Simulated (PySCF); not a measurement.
**GeO: electronic excitations**

What electronic excitations should GeO (`[O]=[Ge]`) show?

The runs use PySCF 2.14.0, with density-fitted response routines of our own; the level of theory stands in each step. All values are computed, except where a source is named. Atoms count from 0, in the outputs and in this text.

**1. The molecule as given**

2 atoms, charge 0, multiplicity 1; geometry from: GFN2-xTB.

Bonds of the start (Å): O0–Ge1 1.58.

**2. TDDFT and polarisability: PBE0/def2-SVPD**

The job: settings as JSON, then the geometry in Å.

```
{"job": {"kind": "uv", "xc": "PBE0", "basis": "def2-SVPD", "nstates": 8, "ntriplets": 3}, "charge": 0, "multiplicity": 1}
O      0.789142    -0.003161    -0.002518
Ge    -0.786385     0.004430    -0.011631
```

Level: TDDFT PBE0/def2-SVPD, vertical, gas phase, core orbitals frozen in the response.

What will the session give for the following? lowest singlet (PBE0/def2-SVPD); brightest single state of those computed; lowest triplet. Wanted: lowest singlet; brightest single state of those computed; lowest triplet.

**Answer**, as computed:

| quantity | value |
| --- | --- |
| lowest singlet (PBE0/def2-SVPD) | 5.19 eV (239 nm), f = 0.000 |
| brightest single state of those computed | state 8, 8.68 eV, f = 0.063 |
| lowest triplet | 4.01 eV |

**Reading.** The lowest computed singlet (5.19 eV, vertical) stands against 4.68 eV for the lowest singlet in the measured list, an adiabatic value that should lie below a vertical one; the two are paired by order alone, not by symmetry. The first singlet state (HOMO−1→LUMO 0.50, HOMO−2→LUMO+1 0.50) lies at 5.19 eV and is dark; of the 8 states computed, the strongest absorption comes from states 2 to 3 together at 5.23 eV (the last state computed is bright too, and its partners may lie past the list). The lowest triplet lies 1.19 eV below the lowest singlet (triplets in Tamm-Dancoff, singlets in full TDDFT). States above −ε(HOMO) lie where TDDFT describes them poorly and they hang on the basis; the brightest is among them.

**Sources of the measured values.**

Huber, Herzberg, Constants of Diatomic Molecules, NIST Chemistry WebBook reports, for the gas: excitation to A 1Pi 4.6825 eV.

The TDDFT PBE0/def2-SVPD run behind this (2 atoms in its input) took 1.5 s of wall time on one thread (processor not recorded).
